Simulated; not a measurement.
# BaTiS3: from the listed structure to its properties, part 3 of 3

Aim: for BaTiS3, find the equilibrium cell.

DFT PBE, scalar-relativistic, plane waves, PAW. The steps go on from the part before.

### 4 Second relaxation

input.yaml reads:

```yaml
crystal:
  lattice:
    - [11.7772533779, 0.0, 0.0]
    - [-5.888626689, 10.1994006121, 0.0]
    - [0.0, 0.0, 5.9280598017]
  atoms:
    - { symbol: Ba, position: [0.6646430064, 0.0, 0.252749433] }
    - { symbol: Ba, position: [0.6646430064, 0.6646430064, 0.752749433] }
    - { symbol: Ba, position: [0.0, 0.6646430064, 0.252749433] }
    - { symbol: Ba, position: [0.3353569936, 0.0, 0.752749433] }
    - { symbol: Ba, position: [0.3353569936, 0.3353569936, 0.252749433] }
    - { symbol: Ba, position: [0.0, 0.3353569936, 0.752749433] }
    - { symbol: Ti, position: [0.6666666667, 0.3333333333, 0.0961334531] }
    - { symbol: Ti, position: [0.3333333333, 0.6666666667, 0.5961334531] }
    - { symbol: Ti, position: [0.3333333333, 0.6666666667, 0.0961334531] }
    - { symbol: Ti, position: [0.6666666667, 0.3333333333, 0.5961334531] }
    - { symbol: Ti, position: [0.0, 0.0, 0.8844530723] }
    - { symbol: Ti, position: [0.0, 0.0, 0.3844530723] }
    - { symbol: S, position: [0.8349888087, 0.0, 0.6673496954] }
    - { symbol: S, position: [0.8349888087, 0.8349888087, 0.1673496954] }
    - { symbol: S, position: [0.0, 0.8349888087, 0.6673496954] }
    - { symbol: S, position: [0.1650111913, 0.0, 0.1673496954] }
    - { symbol: S, position: [0.1650111913, 0.1650111913, 0.6673496954] }
    - { symbol: S, position: [0.0, 0.1650111913, 0.1673496954] }
    - { symbol: S, position: [0.8300480883, 0.3293905681, 0.311647106] }
    - { symbol: S, position: [0.5006575201, 0.8300480883, 0.811647106] }
    - { symbol: S, position: [0.6706094319, 0.5006575201, 0.311647106] }
    - { symbol: S, position: [0.1699519117, 0.6706094319, 0.811647106] }
    - { symbol: S, position: [0.4993424799, 0.1699519117, 0.311647106] }
    - { symbol: S, position: [0.3293905681, 0.4993424799, 0.811647106] }
    - { symbol: S, position: [0.3293905681, 0.8300480883, 0.311647106] }
    - { symbol: S, position: [0.8300480883, 0.5006575201, 0.811647106] }
    - { symbol: S, position: [0.5006575201, 0.6706094319, 0.311647106] }
    - { symbol: S, position: [0.6706094319, 0.1699519117, 0.811647106] }
    - { symbol: S, position: [0.1699519117, 0.4993424799, 0.311647106] }
    - { symbol: S, position: [0.4993424799, 0.3293905681, 0.811647106] }
basis:
  ecutwfc: 420
kpoints:
  mp_grid: { grid: [6, 6, 6] }
hamiltonian:
  xc: pbe
scf:
  occupations: { method: gaussian, width: 0.01 }
output:
  forces: true
  stress: true
  eigenvalues: true
  write_density: true
  write_potential: true
  elf: true
  volumetric_format: npy
relax:
  adjacent_minimum: "off"
  f_tol: 0.005
  max_steps: 80
  cell: { stress_tol: 0.05 }
```

Run with:

```console
dft run input.yaml --threads 8 --pin off --max-ram 22528MiB --backend cpu --events-out ev --progress --plain --runs-dir out
```

What it wrote:

```text
Warning: RAYON_NUM_THREADS=8 ignored (pool sized by the plan → 8); use --threads N
Engine: dft, x86_64-unknown-linux-gnu
Pseudopotentials: kind: paw
Pseudopotential: Ba, paw, valence charge 10, recommended cutoff 420 eV (normal), Ba.paw
Pseudopotential: Ti, paw, valence charge 12, recommended cutoff 420 eV (normal), Ti.paw
Pseudopotential: S, paw, valence charge 6, recommended cutoff 420 eV (normal), S.paw
Functional definition: PBE
  parameter kappa = 0.804
  parameter beta = 0.06672455060314922
  exchange = pbe_x(kappa = kappa, mu = beta*pi^2/3)
  correlation = pbe_c(beta = beta)
Crystal: 30 atoms, lattice volume = 712.084 Å³
Basis set: ecut = 420 eV, 13843 PW (Γ), exchange–correlation on 160×160×80 points (8 copies of the dense FFT grid, shifted against one another)
Bands: 150, of which v1, the nominal top of the filled ones, is band 120 counted from 1 (119 counted from 0)
Symmetry: 12 space group operations
Space group: P63cm (ITA 185), of the structure as read, at distance tolerance 8.9e-5 Å
k-points: 28 of 216 (time reversal used)
Non-local potential: Ba, projectors of the file, l = 0: 3, l = 1: 2, l = 2: 2, l = 3: 2
Non-local potential: Ti, projectors of the file, l = 0: 3, l = 1: 2, l = 2: 3, l = 3: 1
Non-local potential: S, projectors of the file, l = 0: 2, l = 1: 2, l = 2: 2
PAW form: soft (Blöchl's): semilocal exchange-correlation on the pseudo side does not see the compensation charge
PAW one-centre angular grid: Ba, 194 points (default); XC on 64 Gauss nodes
PAW one-centre angular grid: Ti, 590 points (default); XC on 64 Gauss nodes
PAW one-centre angular grid: S, 110 points (default); XC on 64 Gauss nodes
Initial density: superposition of atomic densities (neutral atoms: chi_scale 0, normalization atom), corrected by the library's trained network
Initial wavefunctions: pseudopotential atomic-orbital guess
Functional: x = pbe(κ = 0.804, μ = 0.2195149727645171), c = pbe(β = 0.06672455060314922)
SCF iter   1: F=—  HF=-66983.280702 eV  |F-HF|=—  |Δ(HF+E_count)|=         —  Δρ=2.82e-3  dr2=4.19e-2  ethr=1.77e-3  ⟨swp⟩=6.5  Hψ=18347  notcnv=0  defer=193
preconditioner: auto → Resta (q_TF=auto, 2.276 Å⁻¹)  ε∞=5.9  [insulator: Δε(μ)=0.321 eV  Ē_g=8.431 eV  σ=0.010 eV  W_gap=1.00  n_scr=142 (ndim 8)  ℏωp=18.7 eV  f_vac=0.000  D(μ)=0.00/eV (n_scr^D=0)  ε∞_Penn≈5.9]
SCF iter   2: F=—  HF=-66983.271333 eV  |F-HF|=—  |Δ(HF+E_count)|=   9.37e-3  Δρ=1.45e-3  dr2=1.38e-2  ethr=1.75e-5  ⟨swp⟩=2.4  Hψ=6351  notcnv=0  defer=634
SCF iter   3: F=—  HF=-66983.269566 eV  |F-HF|=—  |Δ(HF+E_count)|=   1.77e-3  Δρ=2.20e-4  dr2=3.69e-4  ethr=5.75e-6  ⟨swp⟩=3.6  Hψ=5942  notcnv=0  defer=634
SCF iter   4: F=—  HF=-66983.269601 eV  |F-HF|=—  |Δ(HF+E_count)|=   3.44e-5  Δρ=8.00e-5  dr2=5.26e-5  ethr=1.54e-7  ⟨swp⟩=2.1  Hψ=6708  notcnv=0  defer=634
SCF iter   5: F=—  HF=-66983.269506 eV  |F-HF|=—  |Δ(HF+E_count)|=   9.46e-5  Δρ=1.60e-5  dr2=2.85e-6  ethr=2.19e-8  ⟨swp⟩=2.4  Hψ=6338  notcnv=0  defer=634
SCF iter   6: F=—  HF=-66983.269507 eV  |F-HF|=—  |Δ(HF+E_count)|=   1.29e-6  Δρ=5.11e-6  dr2=2.07e-7  ethr=1.19e-9  ⟨swp⟩=2.0  Hψ=6173  notcnv=0  defer=634
SCF iter   7: F=-66983.269507 eV  HF=-66983.269507 eV  |F-HF|=9.79e-9  |Δ(HF+E_count)|=   1.18e-7  Δρ=1.25e-6  dr2=1.48e-8  ethr=4.17e-11  ⟨swp⟩=16.4  Hψ=35877  notcnv=0
SCF 1 converged in 7 iterations: F = -66983.269507 eV  dr2 = 1.48e-8
relax step   1: F+E_penalty+E_count = -66983.26950735 eV  Δ(F+E_penalty+E_count) = +0.000e0 eV  max|allowed force component| = 7.402e-4 eV/Å  Δτ_max = 0.0000 Å  P = -0.001 GPa  Ω = 712.084 Å³  (7 SCF iters, dr2 threshold 1.00e-7 eV, accepted)
Initial density: handed on by an earlier stage of this run
Initial wavefunctions: pseudopotential atomic-orbital guess (no wavefunctions were taken with the density)
iter 1 solved again at ethr=1.28e-7 eV; its pass at ethr=3.10e-3 eV (dr2=3.08e-4 eV) is discarded
SCF iter   1: F=—  HF=-66983.269611 eV  |F-HF|=—  |Δ(HF+E_count)|=         —  Δρ=1.74e-6  dr2=1.93e-8  ethr=1.28e-7  ⟨swp⟩=6.1  Hψ=31760  notcnv=0  defer=4
eigensolver tolerance schedule: the retry pair's looser diagonalisation over-reported the residual by 15947.59 of it (diagonalisation noise at 1.95 of the residual, at the tolerance the schedule requests for it); recorded, not acted on — ethr = c·dr2/N_el stays at c = 1.0e-1
preconditioner: auto → Resta (q_TF=auto, 2.276 Å⁻¹)  ε∞=5.9  [insulator: Δε(μ)=0.286 eV  Ē_g=8.416 eV  σ=0.010 eV  W_gap=1.00  n_scr=142 (ndim 8)  ℏωp=18.7 eV  f_vac=0.000  D(μ)=0.00/eV (n_scr^D=0)  ε∞_Penn≈5.9]
SCF iter   2: F=—  HF=-66983.269507 eV  |F-HF|=—  |Δ(HF+E_count)|=   1.04e-4  Δρ=9.58e-7  dr2=8.29e-9  ethr=8.06e-12  ⟨swp⟩=3.6  Hψ=10956  notcnv=0  defer=2
SCF iter   3: F=—  HF=-66983.269507 eV  |F-HF|=—  |Δ(HF+E_count)|=   4.00e-9  Δρ=5.57e-7  dr2=3.47e-9  ethr=3.46e-12  ⟨swp⟩=1.4  Hψ=4216  notcnv=0  defer=2
iter 4 did not close the SCF: its close was put off for the readings that it lacked (scf_convergence_deferred on its scf_iter line)
SCF iter   4: F=-66983.269507 eV  HF=-66983.269507 eV  |F-HF|=2.91e-11  |Δ(HF+E_count)|=   3.23e-9  Δρ=1.47e-7  dr2=1.19e-10  ethr=1.44e-12  ⟨swp⟩=2.0  Hψ=6653  notcnv=0  defer=2
iter 5 did not close the SCF: its close was put off for the readings that it lacked (scf_convergence_deferred on its scf_iter line)
SCF iter   5: F=-66983.269507 eV  HF=-66983.269507 eV  |F-HF|=0.00e0  |Δ(HF+E_count)|=  4.37e-11  Δρ=8.74e-8  dr2=3.01e-11  ethr=1.00e-12  ⟨swp⟩=1.0  Hψ=4136  notcnv=0  defer=2
iter 6 did not close the SCF: its close was put off for the readings that it lacked (scf_convergence_deferred on its scf_iter line)
SCF iter   6: F=-66983.269507 eV  HF=-66983.269507 eV  |F-HF|=1.46e-11  |Δ(HF+E_count)|=    0.00e0  Δρ=2.86e-8  dr2=3.45e-12  ethr=1.00e-12  ⟨swp⟩=1.0  Hψ=4136  notcnv=0  defer=2
iter 7 did not close the SCF: its close was put off for the readings that it lacked (scf_convergence_deferred on its scf_iter line)
SCF iter   7: F=-66983.269507 eV  HF=-66983.269507 eV  |F-HF|=2.91e-11  |Δ(HF+E_count)|=  1.46e-11  Δρ=9.07e-9  dr2=3.77e-13  ethr=1.00e-12  ⟨swp⟩=1.0  Hψ=4136  notcnv=0  defer=2
SCF iter   8: F=-66983.269507 eV  HF=-66983.269507 eV  |F-HF|=2.91e-11  |Δ(HF+E_count)|=  2.91e-11  Δρ=3.08e-9  dr2=3.97e-14  ethr=1.00e-12  ⟨swp⟩=4.1  Hψ=16278  notcnv=0
SCF 2 converged in 8 iterations: F = -66983.269507 eV  dr2 = 3.97e-14
relax step   2: F+E_penalty+E_count = -66983.26950735 eV  Δ(F+E_penalty+E_count) = -4.104e-9 eV  max|allowed force component| = 7.091e-4 eV/Å  Δτ_max = 0.0000 Å  P = -0.001 GPa  Ω = 712.084 Å³  stress off target by 1.08e-3 GPa  SCF on the basis re-selected at this cell (its energy is not comparable with the rows above)  (8 SCF iters)
basis re-selected at this cell: Δ(F+E_penalty+E_count) = -4.104e-9 eV, ΔP = -0.000 GPa vs the last step (what re-selecting the basis moved, of the pressure what is left beyond the Pulay correction that the steps carried, after the strain that the cell walked since its last selection, with what the two solves' SCF thresholds leave and, on support functions, any second-order correction that the steps lacked; it is no measure of the basis error at this ecutwfc). This SCF's stress stands 1.08e-3 GPa from its target on what of the cell is left free (relax.cell.stress_tol is 5.00e-2 GPa) and its largest allowed force component is 7.09e-4 eV/Å (relax.f_tol is 5.00e-3 eV/Å): within both
SCF converged after 8 iterations
Free energy (F): -66983.269507 eV
Harris-Foulkes:  -66983.269507 eV  (|F-HF|=2.91e-11)
Internal energy: -66983.269507 eV  (E = F + TS)
E sigma→0 (E₀):  -66983.269507 eV
Fermi energy:    7.582714 eV
--- Per-component energies (eV) ---
  E_band       = -1531.158245
  E_kinetic    = 4570.217776
  E_local      = -12709.394070  (includes V_loc(G=0)·N_el)
  E_nonlocal   = 885.367433
  E_hartree    = 5087.801349
  E_xc         = -3355.599528
  E_vxc        = -3137.728956  (∫ρ·V_xc dr)
  E_paw        = -48437.102667  (= ΣΔE_a)
  E_vpaw       = -1315.223826  (= ΣTr[D̂ρ^β])
  E_aug_tail   = 0.000703  (compensation charges beyond the density's cutoff)
  E_ewald      = -13024.560503
  E_smearing   = -0.000000  (= −TS)
  E_closure    = 0.000000  (closes the sum)
  Σ components = -66983.269507   (vs F -66983.269507, Δ=0.00e0)
--- Forces (eV/Å), atoms counted from 1 ---
  atom   1  Ba     0.00070907     0.00000000     0.00010731
  atom   2  Ba     0.00035453     0.00061407     0.00010731
  atom   3  Ba    -0.00035453     0.00061407     0.00010731
  atom   4  Ba    -0.00070907    -0.00000000     0.00010731
  atom   5  Ba    -0.00035453    -0.00061407     0.00010731
  atom   6  Ba     0.00035453    -0.00061407     0.00010731
  atom   7  Ti     0.00000000    -0.00000000     0.00004903
  atom   8  Ti    -0.00000000     0.00000000     0.00004903
  atom   9  Ti    -0.00000000    -0.00000000     0.00004903
  atom  10  Ti     0.00000000     0.00000000     0.00004903
  atom  11  Ti     0.00000000    -0.00000000     0.00003942
  atom  12  Ti    -0.00000000     0.00000000     0.00003942
  atom  13  S      0.00068546     0.00000000     0.00005975
  atom  14  S      0.00034273     0.00059362     0.00005975
  atom  15  S     -0.00034273     0.00059362     0.00005975
  atom  16  S     -0.00068546    -0.00000000     0.00005975
  atom  17  S     -0.00034273    -0.00059362     0.00005975
  atom  18  S      0.00034273    -0.00059362     0.00005975
  atom  19  S     -0.00008517    -0.00019221    -0.00010627
  atom  20  S      0.00012388    -0.00016987    -0.00010627
  atom  21  S      0.00020905     0.00002235    -0.00010627
  atom  22  S      0.00008517     0.00019221    -0.00010627
  atom  23  S     -0.00012388     0.00016987    -0.00010627
  atom  24  S     -0.00020905    -0.00002235    -0.00010627
  atom  25  S     -0.00012388    -0.00016987    -0.00010627
  atom  26  S     -0.00020905     0.00002235    -0.00010627
  atom  27  S     -0.00008517     0.00019221    -0.00010627
  atom  28  S      0.00012388     0.00016987    -0.00010627
  atom  29  S      0.00020905    -0.00002235    -0.00010627
  atom  30  S      0.00008517    -0.00019221    -0.00010627
  max |Σ_I F_I| component: 2.05e-6 eV/Å
--- Stress (GPa, compression-positive) ---
       -0.001079       0.000000      -0.000000
        0.000000      -0.001079       0.000000
       -0.000000       0.000000      -0.000147
  P = ⅓ Tr σ = -0.0008 GPa (-0.008 kbar)
--- Band table (eV; the first three rows and the last of 28) ---
  k-point 0: bands = ["-49.8057", "-49.8057", "-49.7724", "-49.7724", "-49.7593", "-49.7260", "-26.1826", "-26.1826", "-26.1328", "-26.0653", "-26.0653", "-26.0653", "-26.0653", "-26.0222", "-26.0222", "-26.0222", "-26.0222", "-26.0199", "-26.0199", "-25.9766", "-25.9766", "-25.8684", "-25.8684", "-25.8178", "-19.5372", "-19.5296", "-19.5296", "-19.5291", "-19.5291", "-19.5223", "-5.6703", "-5.6520", "-5.2429", "-5.1471", "-5.1471", "-5.1290", "-5.1290", "-5.0065", "-4.9675", "-4.9675", "-4.9517", "-4.9517", "-4.8000", "-4.8000", "-4.7895", "-4.7895", "-4.7525", "-4.7273", "-4.7160", "-4.1268", "-4.0187", "-4.0099", "-3.9739", "-3.9739", "-3.9323", "-3.9323", "-3.8171", "-3.8171", "-3.7724", "-3.7724", "-3.7674", "-3.6819", "-3.6819", "-3.6275", "-3.6275", "-3.6269", "2.7535", "3.2558", "3.2784", "3.4560", "3.7443", "3.8022", "3.8133", "3.8133", "3.8208", "3.8208", "3.9582", "4.0537", "4.0537", "4.5983", "4.5983", "4.6466", "4.6466", "4.7210", "4.7210", "4.7929", "4.7929", "4.8953", "4.8953", "4.9611", "4.9611", "5.0721", "5.0738", "5.1313", "5.1313", "5.1751", "5.1751", "5.2442", "5.2442", "5.4458", "5.5505", "5.5957", "5.5957", "5.6615", "5.6615", "5.8313", "5.8313", "6.1817", "6.1817", "6.2418", "6.2418", "6.5865", "6.6264", "6.7391", "6.7760", "6.8123", "6.9638", "7.3856", "7.3856", "7.4396", "7.7258", "8.1950", "8.2804", "8.7663", "8.7663", "8.8134", "8.8134", "8.8868", "8.8868", "8.9246", "8.9246", "9.2827", "9.2827", "9.3344", "9.3344", "10.1093", "10.1093", "10.2253", "10.2620", "10.3254", "10.3254", "10.3505", "10.3505", "10.3600", "11.1534", "11.1534", "11.1812", "11.1812", "11.3630", "11.6063"]
[... 3 lines left out ...]
--- Relaxed structure (1 steps of the walk, 1 accepted, 1 SCFs on fresh bases) ---
  F+E_penalty+E_count = -66983.26950735 eV   max|allowed force component| = 7.091e-4 eV/Å   (the final SCF, on the basis selected at the relaxed cell)
  cell:  # Å, volume = 712.0840 Å³
    - [11.777253377918768, 2.8867843321685766e-11, 0.0]
    - [-5.888626688984385, 10.199400612069311, 0.0]
    - [0.0, 0.0, 5.9280598017]
  atoms:
    - { symbol: Ba, position: [0.6646430064, 0.0, 0.252749433] }
    - { symbol: Ba, position: [0.6646430064, 0.6646430064, 0.752749433] }
    - { symbol: Ba, position: [-1.1102230246251565e-16, 0.6646430064, 0.252749433] }
    - { symbol: Ba, position: [0.3353569936, 2.0194839173657902e-28, 0.752749433] }
    - { symbol: Ba, position: [0.3353569936, 0.33535699360000004, 0.252749433] }
    - { symbol: Ba, position: [-2.7755575615628914e-17, 0.3353569936, 0.752749433] }
    - { symbol: Ti, position: [0.6666666666666666, 0.3333333333333333, 0.0961334531] }
    - { symbol: Ti, position: [0.33333333333333326, 0.6666666666666667, 0.5961334531] }
    - { symbol: Ti, position: [0.33333333333333326, 0.6666666666666667, 0.0961334531] }
    - { symbol: Ti, position: [0.6666666666666666, 0.3333333333333333, 0.5961334531] }
    - { symbol: Ti, position: [0.0, 0.0, 0.8844530723] }
    - { symbol: Ti, position: [0.0, 0.0, 0.3844530723] }
    - { symbol: S, position: [0.8349888087, 4.0389678347315804e-28, 0.6673496954] }
    - { symbol: S, position: [0.8349888087, 0.8349888087000001, 0.1673496954] }
    - { symbol: S, position: [-1.1102230246251565e-16, 0.8349888086999999, 0.6673496954] }
    - { symbol: S, position: [0.1650111913, 0.0, 0.1673496954] }
    - { symbol: S, position: [0.1650111913, 0.1650111913, 0.6673496954] }
    - { symbol: S, position: [-1.3877787807814457e-17, 0.16501119129999997, 0.1673496954] }
    - { symbol: S, position: [0.8300480882666665, 0.32939056813333334, 0.311647106] }
    - { symbol: S, position: [0.5006575201333333, 0.8300480882666667, 0.811647106] }
    - { symbol: S, position: [0.6706094318666667, 0.5006575201333334, 0.311647106] }
    - { symbol: S, position: [0.1699519117333333, 0.6706094318666667, 0.811647106] }
    - { symbol: S, position: [0.49934247986666663, 0.16995191173333338, 0.311647106] }
    - { symbol: S, position: [0.3293905681333333, 0.49934247986666663, 0.811647106] }
    - { symbol: S, position: [0.3293905681333333, 0.8300480882666668, 0.311647106] }
    - { symbol: S, position: [0.8300480882666665, 0.5006575201333333, 0.811647106] }
    - { symbol: S, position: [0.5006575201333332, 0.6706094318666668, 0.311647106] }
    - { symbol: S, position: [0.6706094318666667, 0.16995191173333338, 0.811647106] }
    - { symbol: S, position: [0.16995191173333335, 0.4993424798666667, 0.311647106] }
    - { symbol: S, position: [0.4993424798666667, 0.32939056813333334, 0.811647106] }
```

Run time: 2.4 min. Hardware: 8 threads of AMD EPYC 7R43 (Zen 3), shared host; peak memory 5.1 GiB.

Step by step:

| step | energy from step 1 (eV/cell) | largest force component (eV/Å) | pressure (GPa) | volume (Å³) |
| --- | --- | --- | --- | --- |
| 1 | 0.0000 | 0.0007 | 0.00 | 712.08 |
| 2 | 0.0000 | 0.0007 | 0.00 | 712.08 |

Step 1 is the start. Step 2 repeats the geometry before it on a plane-wave basis chosen anew for that cell, so its energy need not be comparable with the rows above.

|  | before | after | change |
| --- | --- | --- | --- |
| a (Å) | 11.777 | 11.777 | 0.0 % |
| b (Å) | 11.777 | 11.777 | 0.0 % |
| c (Å) | 5.928 | 5.928 | 0.0 % |
| volume (Å³/atom) | 23.74 | 23.74 | 0.0 % |
| shortest distance (Å) | 2.329 | 2.329 | 0.0 % |
| space group (0.01 Å) | P6_3cm | P6_3cm | same |

The run keeps the 12 symmetry operations of the start, so it could not have lowered the symmetry.

Density in a lattice plane of the grid's cell (edges 11.78 and 5.93 Å, at 0.000 of the third edge), which holds Ba and Ti and S.

Values in e/Å³, 6 rows by 12 columns:
```
8.74 0.26 0.06 0.52 1.16 0.62 0.05 0.08 0.04 0.12 0.53 0.51
0.19 0.17 0.06 0.50 1.24 0.58 0.03 0.04 0.03 0.50 0.03 0.69
2.15 0.14 0.05 0.03 0.10 0.06 0.02 0.04 0.11 0.18 0.53 0.34
8.74 0.51 0.53 0.12 0.04 0.08 0.05 0.62 1.16 0.52 0.06 0.26
0.19 0.69 0.03 0.50 0.03 0.04 0.03 0.58 1.24 0.50 0.06 0.17
2.15 0.34 0.53 0.18 0.11 0.04 0.02 0.06 0.10 0.03 0.05 0.14
```
Columns run along the first of these edges and rows up along the second, over one cell in 12 and 6 even steps from the bottom left corner. Atoms in the plane (fractional): Ba at (0.66, 0.25), Ba at (0.34, 0.75), Ti at (0.00, 0.88), Ti at (0.00, 0.38), S at (0.83, 0.67), S at (0.17, 0.17).

ELF in the same plane.

Ten even steps from '0' (0.00) to '9' (0.88):
```
071121399960000000156416
750101970692000001799946
011101970792000003980682
112100599950000003994893
630000011000000221389834
061465100000006999312117
764999710000029607910105
028608930000029707910111
139849930000005999500121
643898312200000011000003
```
Columns run along the first of these edges and rows up along the second, over one cell in 24 and 10 even steps from the bottom left corner. Atoms in the plane (fractional): Ba at (0.66, 0.25), Ba at (0.34, 0.75), Ti at (0.00, 0.88), Ti at (0.00, 0.38), S at (0.83, 0.67), S at (0.17, 0.17).

Both are smooth fields of the valence electrons: close to the nuclei they are not physical.

Outside the cores ELF peaks at 0.90 beside S, off the lines to its neighbours, 0.9 Å from S; 0.89 in the shell around S, 0.9 Å from S.

### 5 Summary of results

What follows sums up all 3 parts. Changes of volume or cell count from the first structure of part 1.

| quantity | value |
| --- | --- |
| relaxed cell | a = 11.777 Å, b = 11.777 Å, c = 5.928 Å, α = 90.00°, β = 90.00°, γ = 120.00° |
| space group (0.01 Å) | P6_3cm (No. 185) |
| volume | 23.74 Å³/atom |
| formation energy (elements from runs with the same settings, not shown) | -1.70 eV/atom |

**Reading.** The cell grew by 3.5 % in volume on relaxing. Measured lattice constant a of BaTiS3: 11.671 Å (300 K; “Unconventional Charge-density-wave Order in a Dilute d-band Semiconductor”, 2022, arxiv:2207.11622). This calculation gives 11.777 Å (+0.9 %). A measured lattice constant c of BaTiS3 is 5.833 Å (300 K; “Unconventional Charge-density-wave Order in a Dilute d-band Semiconductor”, 2022, arxiv:2207.11622); the calculated 5.928 Å misses it by +1.6 %. That is the cell relaxed with PBE, without thermal expansion or zero-point motion.
